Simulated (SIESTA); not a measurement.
A run of SIESTA 5.4.2 is set up as follows.

The input In2CuO4.fdf:

```
SystemName                      In2CuO4
SystemLabel                     In2CuO4
NumberOfSpecies                 3
NumberOfAtoms                   7
%block ChemicalSpeciesLabel
  1  49 In
  2  29 Cu
  3   8 O
%endblock ChemicalSpeciesLabel

LatticeConstant                 1.0 Ang
%block LatticeVectors
    -1.9785000000     1.9785000000     6.0400000000
     1.9785000000    -1.9785000000     6.0400000000
     1.9785000000     1.9785000000    -6.0400000000
%endblock LatticeVectors
AtomicCoordinatesFormat         Fractional
%block AtomicCoordinatesAndAtomicSpecies
     0.6471000000     0.6471000000     0.0000000000  1  In
     0.3529000000     0.3529000000     0.0000000000  1  In
     0.0000000000     0.0000000000     0.0000000000  2  Cu
     0.2500000000     0.7500000000     0.5000000000  3  O
     0.7500000000     0.2500000000     0.5000000000  3  O
     0.0000000000     0.5000000000     0.5000000000  3  O
     0.5000000000     0.0000000000     0.5000000000  3  O
%endblock AtomicCoordinatesAndAtomicSpecies

%block kgrid.MonkhorstPack
    9   0   0  0.0
    0   9   0  0.0
    0   0   9  0.0
%endblock kgrid.MonkhorstPack
XC.Functional                   GGA
XC.Authors                      PBEsol
PAO.BasisSize                   DZP
PAO.EnergyShift                 0.003 Ry
Mesh.Cutoff                     800 Ry
OccupationFunction              FD
ElectronicTemperature           0.05 eV
MaxSCFIterations                120
SCF.MustConverge                false
SCF.Mixer.Method                Pulay
SCF.Mixer.Weight                0.25
SCF.Mixer.History               8
SCF.DM.Tolerance                5.0e-05
SCF.H.Tolerance                 1.0e-03 eV
WriteForces                     true
Charge.Mulliken                 end
BandLinesScale                  ReciprocalLatticeVectors
%block BandLines
    1    0.000000   0.000000   0.000000  \Gamma
   14   -0.500000   0.500000   0.000000  X
    2   -0.500000   0.500000  -0.053650  Y
    9   -0.276825   0.276825  -0.276825  S
   11    0.000000   0.000000   0.000000  \Gamma
    6    0.500000   0.500000  -0.500000  Z
    9    0.276825   0.723175  -0.723175  S1
    3    0.000000   0.500000  -0.500000  N
   10   -0.250000   0.750000  -0.250000  P
    3    0.053650   0.946350  -0.500000  Y1
   12    0.500000   0.500000  -0.500000  Z
    1   -0.500000   0.500000   0.000000  X
    3   -0.250000   0.750000  -0.250000  P
%endblock BandLines
%block PAO.Basis
  In 4
  n=5 0 2
    6.955 0.000
  n=5 1 2
    9.500 0.000
  n=4 2 2
    4.114 0.000
  n=5 2 1
    9.500
  Cu 5
  n=3 0 2
    2.374 0.000
  n=4 0 2
    7.224 0.000
  n=3 1 2
    2.662 0.000
  n=4 1 1
    7.224
  n=3 2 2
    4.908 0.000
%endblock PAO.Basis
```

Potentials or basis: PseudoDojo 0.4 standard (PBEsol files), DZP (energy shift 0.003 Ry; two zetas on semicore shells).

Launch:

```console
$ siesta In2CuO4.fdf > In2CuO4.out 2>&1
```

Task: Predict the largest force.

Result: 1.360 eV/Å.

Task: Estimate the pressure.

Result: -18.0 GPa.

Task: What does it give for the band gap on the k mesh?

Result: None (metal or under the smearing width).

Stress tensor (GPa, compression positive):
```
-17.94  -0.02  -0.04
 -0.02 -17.94  -0.04
 -0.04  -0.04 -18.05
```

Caveat: short orbitals over semicore shells can move pressures by several GPa; so large a pressure means that the cell lies far from this level's equilibrium, or that cutoff or potentials fall short; spin-orbit coupling is left out, which moves the levels of the heavy elements; the basis of atomic orbitals isn't converged, which shifts pressures, moduli and gaps; an odd number of electrons without spin polarisation forces a metal; a magnetic or distorted state may lie lower; the run has no spin polarisation; semilocal functionals often make such compounds metallic where correlation or magnetic order opens a gap, which also shifts bond lengths. With open d or f shells a metallic result of PBEsol can be an artefact of self-interaction; +U or a hybrid may open a gap.

The PBEsol band structure behind this (7 atoms in its input) took 5.2 min on one thread of Intel Xeon 6975P-C (Granite Rapids). The host was shared with other jobs, which can slow a run.
